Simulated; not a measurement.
# GeF2: a trial structure relaxed, part 3 of 4

Aim: relax GeF2 from this start, structure reported for this formula (P2_12_12_1, No. 19), and see where it ends.

DFT PBE, scalar-relativistic, plane waves, PAW. The steps go on from the part before.

**4. The relaxation**

The input, input.yaml:

```yaml
crystal:
  lattice:
    - [4.9759011637, 0.0, 0.0]
    - [0.0, 5.2998804673, 0.0]
    - [0.0, 0.0, 8.4103591237]
  atoms:
    - { symbol: Ge, position: [0.2241411461, 0.0356221592, 0.1239567104] }
    - { symbol: Ge, position: [0.2758588539, 0.9643778408, 0.6239567104] }
    - { symbol: Ge, position: [0.7241411461, 0.4643778408, 0.8760432896] }
    - { symbol: Ge, position: [0.7758588539, 0.5356221592, 0.3760432896] }
    - { symbol: F, position: [0.9601932681, 0.1304318241, 0.9734406405] }
    - { symbol: F, position: [0.5398067319, 0.8695681759, 0.4734406405] }
    - { symbol: F, position: [0.4601932681, 0.3695681759, 0.0265593595] }
    - { symbol: F, position: [0.0398067319, 0.6304318241, 0.5265593595] }
    - { symbol: F, position: [0.1002140572, 0.2639229037, 0.2790027231] }
    - { symbol: F, position: [0.3997859428, 0.7360770963, 0.7790027231] }
    - { symbol: F, position: [0.6002140572, 0.2360770963, 0.7209972769] }
    - { symbol: F, position: [0.8997859428, 0.7639229037, 0.2209972769] }
basis:
  ecutwfc: 420
kpoints:
  mp_grid: { grid: [6, 4, 4] }
hamiltonian:
  xc: pbe
scf:
  occupations: { method: gaussian, width: 0.02 }
output:
  forces: true
  stress: true
  eigenvalues: true
relax:
  adjacent_minimum: "off"
  f_tol: 0.01
  max_steps: 80
  cell: { stress_tol: 0.05 }
```

Launch:

```sh
> dft run input.yaml --threads 1 --pin off --max-ram 2560MiB --backend cpu --events-out ev --progress --plain --runs-dir out
```

What it wrote:

```text
Warning: RAYON_NUM_THREADS=1 ignored (pool sized by the plan → 1); use --threads N
Engine: dft, x86_64-unknown-linux-gnu
Pseudopotentials: kind: paw
Pseudopotential: Ge, paw, valence charge 14, recommended cutoff 420 eV (normal), Ge.paw
Pseudopotential: F, paw, valence charge 7, recommended cutoff 420 eV (normal), F.paw
Functional definition: PBE
  parameter kappa = 0.804
  parameter beta = 0.06672455060314922
  exchange = pbe_x(kappa = kappa, mu = beta*pi^2/3)
  correlation = pbe_c(beta = beta)
Crystal: 12 atoms, lattice volume = 221.795 Å³
Basis set: ecut = 420 eV, 4345 PW (Γ), exchange–correlation on 72×72×120 points (8 copies of the dense FFT grid, shifted against one another)
Bands: 68, of which v1, the nominal top of the filled ones, is band 56 counted from 1 (55 counted from 0)
Symmetry: 4 space group operations
Space group: P212121 (ITA 19), of the structure as read, at distance tolerance 6.1e-5 Å
k-points: 36 of 96 (time reversal used)
Non-local potential: Ge, projectors of the file, l = 0: 2, l = 1: 2, l = 2: 3, l = 3: 1
Non-local potential: F, projectors of the file, l = 0: 2, l = 1: 2, l = 2: 1
PAW form: soft (Blöchl's): semilocal exchange-correlation on the pseudo side does not see the compensation charge
PAW one-centre angular grid: Ge, 590 points (default); XC on 64 Gauss nodes
PAW one-centre angular grid: F, 110 points (default); XC on 64 Gauss nodes
Initial density: superposition of atomic densities (neutral atoms: chi_scale 0, normalization atom), corrected by the library's trained network
Initial wavefunctions: pseudopotential atomic-orbital guess
Functional: x = pbe(κ = 0.804, μ = 0.2195149727645171), c = pbe(β = 0.06672455060314922)
SCF iter   1: F=—  HF=-23649.795678 eV  |F-HF|=—  |Δ(HF+E_count)|=         —  Δρ=1.90e-3  dr2=4.61e-3  ethr=1.77e-3  ⟨swp⟩=6.0  Hψ=8830  notcnv=0  defer=10
preconditioner: auto → Resta (q_TF=auto, 2.435 Å⁻¹)  ε∞=2.8  [insulator: Δε(μ)=4.099 eV  Ē_g=19.486 eV  σ=0.020 eV  W_gap=1.00  n_scr=48 (ndim 8)  ℏωp=26.4 eV  f_vac=0.253  D(μ)=0.00/eV (n_scr^D=0)  ε∞_Penn≈2.8]
SCF iter   2: F=—  HF=-23649.798846 eV  |F-HF|=—  |Δ(HF+E_count)|=   3.17e-3  Δρ=9.43e-4  dr2=1.07e-3  ethr=4.11e-6  ⟨swp⟩=2.5  Hψ=5052  notcnv=0  defer=238
SCF iter   3: F=—  HF=-23649.799385 eV  |F-HF|=—  |Δ(HF+E_count)|=   5.39e-4  Δρ=4.01e-4  dr2=2.87e-4  ethr=9.56e-7  ⟨swp⟩=2.0  Hψ=3218  notcnv=0  defer=238
SCF iter   4: F=—  HF=-23649.799543 eV  |F-HF|=—  |Δ(HF+E_count)|=   1.58e-4  Δρ=8.51e-5  dr2=1.62e-5  ethr=2.57e-7  ⟨swp⟩=2.0  Hψ=3218  notcnv=0  defer=238
SCF iter   5: F=—  HF=-23649.799502 eV  |F-HF|=—  |Δ(HF+E_count)|=   4.11e-5  Δρ=2.38e-5  dr2=1.49e-6  ethr=1.44e-8  ⟨swp⟩=2.0  Hψ=3218  notcnv=0  defer=238
SCF iter   6: F=—  HF=-23649.799503 eV  |F-HF|=—  |Δ(HF+E_count)|=   1.12e-6  Δρ=1.24e-5  dr2=2.92e-7  ethr=1.33e-9  ⟨swp⟩=2.8  Hψ=4113  notcnv=0  defer=238
SCF iter   7: F=—  HF=-23649.799503 eV  |F-HF|=—  |Δ(HF+E_count)|=   1.56e-7  Δρ=1.05e-5  dr2=1.56e-7  ethr=8.93e-11  ⟨swp⟩=8.3  Hψ=9260  notcnv=0
SCF iter   8: F=-23649.799503 eV  HF=-23649.799503 eV  |F-HF|=3.86e-10  |Δ(HF+E_count)|=   3.25e-9  Δρ=1.88e-6  dr2=5.30e-9  ethr=8.93e-11  ⟨swp⟩=5.0  Hψ=8793  notcnv=0
SCF 1 converged in 8 iterations: F = -23649.799503 eV  dr2 = 5.30e-9
relax step   1: F+E_penalty+E_count = -23649.79950340 eV  Δ(F+E_penalty+E_count) = +0.000e0 eV  max|allowed force component| = 6.156e-3 eV/Å  Δτ_max = 0.0000 Å  P = +0.124 GPa  Ω = 221.795 Å³  (8 SCF iters, dr2 threshold 1.00e-7 eV, accepted)
Crystal: 12 atoms, lattice volume = 223.607 Å³
Basis set: ecut = 420 eV, 4397 PW (Γ), exchange–correlation on 72×72×120 points (8 copies of the dense FFT grid, shifted against one another)
Initial density: handed on by an earlier stage of this run
Initial wavefunctions: those handed on with the density
iter 1 solved again at ethr=5.62e-6 eV; its pass at ethr=3.10e-3 eV (dr2=6.30e-3 eV) is discarded
SCF iter   1: F=—  HF=-23649.797904 eV  |F-HF|=—  |Δ(HF+E_count)|=         —  Δρ=2.18e-3  dr2=6.40e-3  ethr=5.62e-6  ⟨swp⟩=2.4  Hψ=10373  notcnv=0
preconditioner: auto → Resta (q_TF=auto, 2.431 Å⁻¹)  ε∞=2.8  [insulator: Δε(μ)=4.086 eV  Ē_g=19.479 eV  σ=0.020 eV  W_gap=1.00  n_scr=48 (ndim 8)  ℏωp=26.3 eV  f_vac=0.260  D(μ)=0.00/eV (n_scr^D=0)  ε∞_Penn≈2.8]
SCF iter   2: F=—  HF=-23649.796476 eV  |F-HF|=—  |Δ(HF+E_count)|=   1.43e-3  Δρ=9.82e-4  dr2=9.71e-4  ethr=5.62e-6  ⟨swp⟩=3.0  Hψ=4697  notcnv=0
SCF iter   3: F=—  HF=-23649.796429 eV  |F-HF|=—  |Δ(HF+E_count)|=   4.71e-5  Δρ=3.11e-4  dr2=1.26e-4  ethr=8.67e-7  ⟨swp⟩=2.0  Hψ=4896  notcnv=0
SCF iter   4: F=—  HF=-23649.796392 eV  |F-HF|=—  |Δ(HF+E_count)|=   3.78e-5  Δρ=9.40e-5  dr2=9.30e-6  ethr=1.12e-7  ⟨swp⟩=2.0  Hψ=3350  notcnv=0
SCF iter   5: F=—  HF=-23649.796402 eV  |F-HF|=—  |Δ(HF+E_count)|=   1.00e-5  Δρ=1.27e-5  dr2=3.97e-7  ethr=8.31e-9  ⟨swp⟩=2.0  Hψ=3871  notcnv=0
SCF iter   6: F=-23649.796402 eV  HF=-23649.796402 eV  |F-HF|=1.45e-8  |Δ(HF+E_count)|=   2.88e-7  Δρ=5.80e-6  dr2=6.53e-8  ethr=1.82e-10  ⟨swp⟩=5.0  Hψ=9189  notcnv=0
SCF 2 converged in 6 iterations: F = -23649.796402 eV  dr2 = 6.53e-8
relax step   2: F+E_penalty+E_count = -23649.79640188 eV  Δ(F+E_penalty+E_count) = +3.102e-3 eV  max|allowed force component| = 8.437e-3 eV/Å  Δτ_max = 0.0120 Å  P = +0.004 GPa  Ω = 223.607 Å³  energy of the carried Pulay correction = -4.957e-3 eV  (6 SCF iters, dr2 threshold 2.04e-7 eV, accepted)
Crystal: 12 atoms, lattice volume = 224.217 Å³
Basis set: ecut = 420 eV, 4405 PW (Γ), exchange–correlation on 72×72×120 points (8 copies of the dense FFT grid, shifted against one another)
iter 1 solved again at ethr=1.54e-6 eV; its pass at ethr=3.10e-3 eV (dr2=1.72e-3 eV) is discarded
SCF iter   1: F=—  HF=-23649.795648 eV  |F-HF|=—  |Δ(HF+E_count)|=         —  Δρ=1.03e-3  dr2=1.77e-3  ethr=1.54e-6  ⟨swp⟩=2.0  Hψ=10069  notcnv=0
preconditioner: auto → Resta (q_TF=auto, 2.430 Å⁻¹)  ε∞=2.8  [insulator: Δε(μ)=4.086 eV  Ē_g=19.471 eV  σ=0.020 eV  W_gap=1.00  n_scr=48 (ndim 8)  ℏωp=26.2 eV  f_vac=0.261  D(μ)=0.00/eV (n_scr^D=0)  ε∞_Penn≈2.8]
SCF iter   2: F=—  HF=-23649.795179 eV  |F-HF|=—  |Δ(HF+E_count)|=   4.69e-4  Δρ=4.28e-4  dr2=2.26e-4  ethr=1.54e-6  ⟨swp⟩=3.0  Hψ=4645  notcnv=0
SCF iter   3: F=—  HF=-23649.795152 eV  |F-HF|=—  |Δ(HF+E_count)|=   2.68e-5  Δρ=1.22e-4  dr2=1.81e-5  ethr=2.02e-7  ⟨swp⟩=2.0  Hψ=4464  notcnv=0
SCF iter   4: F=—  HF=-23649.795125 eV  |F-HF|=—  |Δ(HF+E_count)|=   2.73e-5  Δρ=4.49e-5  dr2=2.16e-6  ethr=1.62e-8  ⟨swp⟩=2.0  Hψ=3503  notcnv=0
SCF iter   5: F=—  HF=-23649.795163 eV  |F-HF|=—  |Δ(HF+E_count)|=   3.87e-5  Δρ=9.89e-6  dr2=1.73e-7  ethr=1.93e-9  ⟨swp⟩=2.0  Hψ=3456  notcnv=0
SCF iter   6: F=—  HF=-23649.795163 eV  |F-HF|=—  |Δ(HF+E_count)|=   1.46e-7  Δρ=5.91e-6  dr2=5.32e-8  ethr=1.55e-10  ⟨swp⟩=2.0  Hψ=4464  notcnv=0
SCF iter   7: F=-23649.795163 eV  HF=-23649.795163 eV  |F-HF|=3.46e-9  |Δ(HF+E_count)|=   3.91e-9  Δρ=1.30e-6  dr2=3.23e-9  ethr=9.54e-12  ⟨swp⟩=2.0  Hψ=8352  notcnv=0
SCF 3 converged in 7 iterations: F = -23649.795163 eV  dr2 = 3.23e-9
relax step   3: F+E_penalty+E_count = -23649.79516348 eV  Δ(F+E_penalty+E_count) = +1.238e-3 eV  max|allowed force component| = 8.635e-3 eV/Å  Δτ_max = 0.0051 Å  P = -0.029 GPa  Ω = 224.217 Å³  energy of the carried Pulay correction = -6.630e-3 eV  (7 SCF iters, dr2 threshold 1.07e-8 eV, accepted)
[... from here on, the SCF cycles and remarks between the steps are left out ...]
relax step   4: F+E_penalty+E_count = -23649.79516064 eV  Δ(F+E_penalty+E_count) = +2.838e-6 eV  max|allowed force component| = 4.866e-3 eV/Å  Δτ_max = 0.0123 Å  P = -0.027 GPa  Ω = 224.355 Å³  energy of the carried Pulay correction = -7.037e-3 eV  (9 SCF iters, accepted)
relax step   5: F+E_penalty+E_count = -23649.79603923 eV  Δ(F+E_penalty+E_count) = -8.786e-4 eV  max|allowed force component| = 1.425e-3 eV/Å  Δτ_max = 0.0140 Å  P = -0.013 GPa  Ω = 224.091 Å³  energy of the carried Pulay correction = -6.345e-3 eV  (9 SCF iters, accepted)
relax step   6: F+E_penalty+E_count = -23649.80401967 eV  Δ(F+E_penalty+E_count) = -7.980e-3 eV  max|allowed force component| = 1.860e-3 eV/Å  Δτ_max = 0.0000 Å  P = +0.058 GPa  Ω = 224.091 Å³  stress off target by 1.45e-1 GPa  SCF on the basis re-selected at this cell (its energy is not comparable with the rows above)  (8 SCF iters)
relax step   7: F+E_penalty+E_count = -23649.80275997 eV  Δ(F+E_penalty+E_count) = +1.260e-3 eV  max|allowed force component| = 9.057e-3 eV/Å  Δτ_max = 0.0276 Å  P = +0.014 GPa  Ω = 224.911 Å³  energy of the carried Pulay correction = -2.269e-3 eV  (7 SCF iters, dr2 threshold 5.29e-8 eV, accepted)
relax step   8: F+E_penalty+E_count = -23649.79985403 eV  Δ(F+E_penalty+E_count) = +2.906e-3 eV  max|allowed force component| = 1.793e-2 eV/Å  Δτ_max = 0.0134 Å  P = -0.033 GPa  Ω = 225.850 Å³  energy of the carried Pulay correction = -4.903e-3 eV  (9 SCF iters, rejected (line search))
relax step   9: F+E_penalty+E_count = -23649.80129264 eV  Δ(F+E_penalty+E_count) = +1.467e-3 eV  max|allowed force component| = 1.889e-3 eV/Å  Δτ_max = 0.0051 Å  P = +0.005 GPa  Ω = 225.497 Å³  energy of the carried Pulay correction = -3.904e-3 eV  (9 SCF iters, accepted)
relax step  10: F+E_penalty+E_count = -23649.80570295 eV  Δ(F+E_penalty+E_count) = -4.410e-3 eV  max|allowed force component| = 1.933e-3 eV/Å  Δτ_max = 0.0000 Å  P = +0.024 GPa  Ω = 225.497 Å³  stress off target by 8.40e-2 GPa  SCF on the basis re-selected at this cell (its energy is not comparable with the rows above)  (7 SCF iters)
relax step  11: F+E_penalty+E_count = -23649.80458950 eV  Δ(F+E_penalty+E_count) = +1.113e-3 eV  max|allowed force component| = 1.922e-3 eV/Å  Δτ_max = 0.0149 Å  P = -0.007 GPa  Ω = 226.048 Å³  energy of the carried Pulay correction = -1.506e-3 eV  (7 SCF iters, dr2 threshold 1.76e-8 eV, accepted)
iter 1 solved again at ethr=1.24e-7 eV; its pass at ethr=3.10e-3 eV (dr2=1.39e-4 eV) is discarded
SCF iter   1: F=—  HF=-23649.797416 eV  |F-HF|=—  |Δ(HF+E_count)|=         —  Δρ=2.66e-4  dr2=4.55e-6  ethr=1.24e-7  ⟨swp⟩=3.0  Hψ=15006  notcnv=0
preconditioner: auto → Resta (q_TF=auto, 2.427 Å⁻¹)  ε∞=2.8  [insulator: Δε(μ)=4.063 eV  Ē_g=19.463 eV  σ=0.020 eV  W_gap=1.00  n_scr=48 (ndim 8)  ℏωp=26.1 eV  f_vac=0.265  D(μ)=0.00/eV (n_scr^D=0)  ε∞_Penn≈2.8]
SCF iter   2: F=—  HF=-23649.804032 eV  |F-HF|=—  |Δ(HF+E_count)|=   6.62e-3  Δρ=1.34e-4  dr2=1.37e-6  ethr=4.06e-9  ⟨swp⟩=2.0  Hψ=3744  notcnv=0
SCF iter   3: F=—  HF=-23649.805941 eV  |F-HF|=—  |Δ(HF+E_count)|=   1.91e-3  Δρ=5.14e-5  dr2=1.78e-7  ethr=1.22e-9  ⟨swp⟩=2.0  Hψ=3560  notcnv=0
SCF iter   4: F=—  HF=-23649.806270 eV  |F-HF|=—  |Δ(HF+E_count)|=   3.30e-4  Δρ=2.24e-6  dr2=4.89e-9  ethr=1.59e-10  ⟨swp⟩=2.0  Hψ=3744  notcnv=0
SCF iter   5: F=—  HF=-23649.806271 eV  |F-HF|=—  |Δ(HF+E_count)|=   1.74e-7  Δρ=4.75e-7  dr2=6.11e-10  ethr=4.37e-12  ⟨swp⟩=2.0  Hψ=4464  notcnv=0
SCF iter   6: F=—  HF=-23649.806271 eV  |F-HF|=—  |Δ(HF+E_count)|=   1.96e-9  Δρ=2.85e-7  dr2=2.07e-10  ethr=1.00e-12  ⟨swp⟩=4.0  Hψ=8639  notcnv=0
SCF iter   7: F=-23649.806271 eV  HF=-23649.806271 eV  |F-HF|=2.18e-11  |Δ(HF+E_count)|=  3.71e-10  Δρ=6.30e-8  dr2=6.99e-12  ethr=1.00e-12  ⟨swp⟩=4.0  Hψ=7632  notcnv=0
SCF 12 converged in 7 iterations: F = -23649.806271 eV  dr2 = 6.99e-12
relax step  12: F+E_penalty+E_count = -23649.80627054 eV  Δ(F+E_penalty+E_count) = -1.681e-3 eV  max|allowed force component| = 1.935e-3 eV/Å  Δτ_max = 0.0000 Å  P = -0.002 GPa  Ω = 226.048 Å³  stress off target by 3.48e-2 GPa  SCF on the basis re-selected at this cell (its energy is not comparable with the rows above)  (7 SCF iters)
basis re-selected at this cell: Δ(F+E_penalty+E_count) = -1.681e-3 eV, ΔP = +0.005 GPa vs the last step (what re-selecting the basis moved, of the pressure what is left beyond the Pulay correction that the steps carried, after the strain that the cell walked since its last selection, with what the two solves' SCF thresholds leave and, on support functions, any second-order correction that the steps lacked; it is no measure of the basis error at this ecutwfc). This SCF's stress stands 3.48e-2 GPa from its target on what of the cell is left free (relax.cell.stress_tol is 5.00e-2 GPa) and its largest allowed force component is 1.93e-3 eV/Å (relax.f_tol is 1.00e-2 eV/Å): within both
SCF converged after 7 iterations
Free energy (F): -23649.806271 eV
Harris-Foulkes:  -23649.806271 eV  (|F-HF|=2.18e-11)
Internal energy: -23649.806271 eV  (E = F + TS)
E sigma→0 (E₀):  -23649.806271 eV
Fermi energy:    3.748479 eV
--- Per-component energies (eV) ---
  E_band       = -1315.762018
  E_kinetic    = 2079.068149
  E_local      = -16890.803628  (includes V_loc(G=0)·N_el)
  E_nonlocal   = 2242.406712
  E_hartree    = 7028.601905
  E_xc         = -934.051942
  E_vxc        = -1066.244532  (∫ρ·V_xc dr)
  E_paw        = -9660.639110  (= ΣΔE_a)
  E_vpaw       = -1737.410629  (= ΣTr[D̂ρ^β])
  E_aug_tail   = 0.017970  (compensation charges beyond the density's cutoff)
  E_ewald      = -7514.406327
  E_smearing   = -0.000000  (= −TS)
  E_closure    = -0.000000  (closes the sum)
  Σ components = -23649.806271   (vs F -23649.806271, Δ=0.00e0)
--- Forces (eV/Å), atoms counted from 1 ---
  atom   1  Ge    -0.00193479     0.00156341     0.00062427
  atom   2  Ge     0.00193479    -0.00156341     0.00062427
  atom   3  Ge    -0.00193479    -0.00156341    -0.00062427
  atom   4  Ge     0.00193479     0.00156341    -0.00062427
  atom   5  F      0.00020942     0.00101421     0.00078435
  atom   6  F     -0.00020942    -0.00101421     0.00078435
  atom   7  F      0.00020942    -0.00101421    -0.00078435
  atom   8  F     -0.00020942     0.00101421    -0.00078435
  atom   9  F     -0.00038106    -0.00105491    -0.00064476
  atom  10  F      0.00038106     0.00105491    -0.00064476
  atom  11  F     -0.00038106     0.00105491     0.00064476
  atom  12  F      0.00038106    -0.00105491     0.00064476
  max |Σ_I F_I| component: 4.34e-19 eV/Å
--- Stress (GPa, compression-positive) ---
        0.034758      -0.000000      -0.000000
       -0.000000      -0.034606       0.000000
       -0.000000       0.000000      -0.005607
  P = ⅓ Tr σ = -0.0018 GPa (-0.018 kbar)
--- Band table (eV; the first three rows and the last of 36) ---
  k-point 0: bands = ["-22.0640", "-22.0640", "-22.0354", "-22.0342", "-22.0131", "-21.8795", "-21.8625", "-21.7926", "-21.6936", "-21.6925", "-21.6921", "-21.6920", "-21.6334", "-21.6324", "-21.6320", "-21.6299", "-21.5884", "-21.5849", "-21.5847", "-21.5813", "-20.9954", "-20.6770", "-20.6027", "-20.1586", "-20.0456", "-20.0438", "-20.0082", "-19.9748", "-6.9162", "-5.9548", "-5.8713", "-3.8713", "-3.7429", "-3.4345", "-3.1435", "-3.0770", "-2.3961", "-2.1951", "-2.1809", "-1.9971", "-1.9262", "-1.8981", "-1.8964", "-1.7042", "-1.5781", "-1.5216", "-1.4998", "-1.3251", "-1.1226", "-1.0476", "-1.0226", "-1.0050", "-0.8650", "0.6379", "0.6688", "1.7171", "6.4398", "6.5688", "6.5865", "6.8576", "6.8862", "6.9996", "8.0349", "8.6748", "9.1126", "9.1776", "9.2117", "9.4780"]
  k-point 1: bands = ["-22.0665", "-22.0564", "-22.0491", "-22.0383", "-21.9899", "-21.9118", "-21.8362", "-21.7973", "-21.6934", "-21.6924", "-21.6924", "-21.6920", "-21.6334", "-21.6330", "-21.6313", "-21.6301", "-21.5881", "-21.5861", "-21.5835", "-21.5816", "-20.9694", "-20.7835", "-20.4857", "-20.2211", "-20.0461", "-20.0182", "-20.0096", "-19.9724", "-6.8523", "-6.3460", "-5.3866", "-4.2357", "-3.7004", "-3.3571", "-3.1712", "-2.9039", "-2.3557", "-2.2800", "-2.1732", "-2.0771", "-2.0054", "-1.9896", "-1.8017", "-1.6117", "-1.5214", "-1.4989", "-1.4471", "-1.3486", "-1.2193", "-1.1291", "-1.0060", "-1.0055", "-0.6564", "0.2026", "1.0678", "1.6372", "6.4081", "6.4273", "6.6336", "6.9177", "7.1187", "7.1504", "8.1351", "8.3071", "8.5571", "8.7750", "9.5089", "9.6516"]
  k-point 2: bands = ["-22.0619", "-22.0619", "-22.0466", "-22.0466", "-21.9525", "-21.9525", "-21.8118", "-21.8118", "-21.6929", "-21.6929", "-21.6922", "-21.6922", "-21.6333", "-21.6333", "-21.6306", "-21.6306", "-21.5872", "-21.5872", "-21.5824", "-21.5824", "-20.8951", "-20.8951", "-20.3432", "-20.3432", "-20.0346", "-20.0346", "-19.9800", "-19.9800", "-6.6611", "-6.6611", "-4.8074", "-4.8074", "-3.5646", "-3.5646", "-2.9125", "-2.9125", "-2.2763", "-2.2763", "-2.2429", "-2.2429", "-2.0158", "-2.0158", "-1.6912", "-1.6912", "-1.4306", "-1.4306", "-1.3465", "-1.3465", "-1.2882", "-1.2882", "-1.0051", "-1.0051", "-0.2535", "-0.2535", "1.4097", "1.4097", "6.3728", "6.3728", "6.7509", "6.7509", "7.6887", "7.6887", "7.7167", "7.7167", "8.4214", "8.4214", "9.7074", "9.7074"]
  k-point 35: bands = ["-22.0528", "-22.0528", "-22.0528", "-22.0528", "-21.8997", "-21.8997", "-21.8997", "-21.8997", "-21.6925", "-21.6925", "-21.6925", "-21.6925", "-21.6316", "-21.6316", "-21.6316", "-21.6316", "-21.5858", "-21.5858", "-21.5858", "-21.5858", "-20.5963", "-20.5963", "-20.5963", "-20.5963", "-20.0174", "-20.0174", "-20.0174", "-20.0174", "-5.9145", "-5.9145", "-5.9145", "-5.9145", "-3.2860", "-3.2860", "-3.2860", "-3.2860", "-2.4419", "-2.4419", "-2.4419", "-2.4419", "-1.5679", "-1.5679", "-1.5679", "-1.5679", "-1.3484", "-1.3484", "-1.3484", "-1.3484", "-1.1052", "-1.1052", "-1.1052", "-1.1052", "0.7374", "0.7374", "0.7374", "0.7374", "6.3449", "6.3449", "6.3449", "6.3449", "7.4083", "7.4083", "7.4083", "7.4083", "9.1469", "9.1469", "9.1469", "9.1469"]
--- Relaxed structure (9 steps of the walk, 8 accepted, 3 SCFs on fresh bases) ---
  F+E_penalty+E_count = -23649.80627054 eV   max|allowed force component| = 1.935e-3 eV/Å   (the final SCF, on the basis selected at the relaxed cell)
  cell:  # Å, volume = 226.0480 Å³
    - [5.1354793706048065, -5.8446489345064416e-18, -1.1873790285589835e-33]
    - [-6.2251921224221505e-18, 5.24205526702624, 1.3700796311102561e-33]
    - [-2.006929743497045e-33, 2.1741738887884657e-33, 8.396883978587127]
  atoms:
    - { symbol: Ge, position: [0.21970068507531948, 0.0363749994325079, 0.12457204906726045] }
    - { symbol: Ge, position: [0.2802993149246806, 0.9636250005674923, 0.6245720490672604] }
    - { symbol: Ge, position: [0.7197006850753196, 0.4636250005674921, 0.8754279509327397] }
    - { symbol: Ge, position: [0.7802993149246806, 0.536374999432508, 0.3754279509327396] }
    - { symbol: F, position: [0.970366314901319, 0.1397243251597833, 0.9719186350542013] }
    - { symbol: F, position: [0.5296336850986815, 0.8602756748402167, 0.47191863505420106] }
    - { symbol: F, position: [0.4703663149013186, 0.36027567484021666, 0.02808136494579895] }
    - { symbol: F, position: [0.029633685098681434, 0.6397243251597833, 0.5280813649457992] }
    - { symbol: F, position: [0.10696218095757715, 0.2738189122667422, 0.27777267826409346] }
    - { symbol: F, position: [0.39303781904242285, 0.7261810877332577, 0.7777726782640935] }
    - { symbol: F, position: [0.6069621809575773, 0.22618108773325785, 0.7222273217359068] }
    - { symbol: F, position: [0.8930378190424229, 0.7738189122667422, 0.22222732173590667] }
```

Wall time 8.3 min (1 thread of Intel Xeon Platinum 8375C at 2.90GHz (Ice Lake), shared host); peak memory 0.72 GiB.

The steps of the relaxation:

```
step  energy from step 1 (eV/cell)  largest force component (eV/Å)  pressure (GPa)  volume (Å³)
   1                        0.0000                          0.0062            0.12       221.80
   2                        0.0031                          0.0084            0.00       223.61
   3                        0.0043                          0.0086           -0.03       224.22
   4                        0.0043                          0.0049           -0.03       224.35
   5                        0.0035                          0.0014           -0.01       224.09
   6                       -0.0045                          0.0019            0.06       224.09
   7                       -0.0033                          0.0091            0.01       224.91
   8                       -0.0004                          0.0179           -0.03       225.85
   9                       -0.0018                          0.0019            0.01       225.50
  10                       -0.0062                          0.0019            0.02       225.50
  11                       -0.0051                          0.0019           -0.01       226.05
  12                       -0.0068                          0.0019            0.00       226.05
```

Step 1 is the start. Steps 6, 10, 12 each repeat the geometry before them on a plane-wave basis chosen anew, so the energy can jump there without any move. Step 8 was tried and not accepted. The walk judges its steps with a correction for the finite basis (Pulay term) that this column leaves out, so accepted steps can climb here and lower ones be refused.

|  | before | after | change |
| --- | --- | --- | --- |
| a (Å) | 4.976 | 5.135 | +3.2 % |
| b (Å) | 5.300 | 5.242 | -1.1 % |
| c (Å) | 8.410 | 8.397 | -0.2 % |
| volume (Å³/atom) | 18.48 | 18.84 | +1.9 % |
| shortest distance (Å) | 1.883 | 1.881 | -0.1 % |
| space group (0.01 Å) | P2_12_12_1 | P2_12_12_1 | same |

The run keeps the 4 symmetry operations of the start, so it could not have lowered the symmetry.

(Part 3 of 4 ends here.)
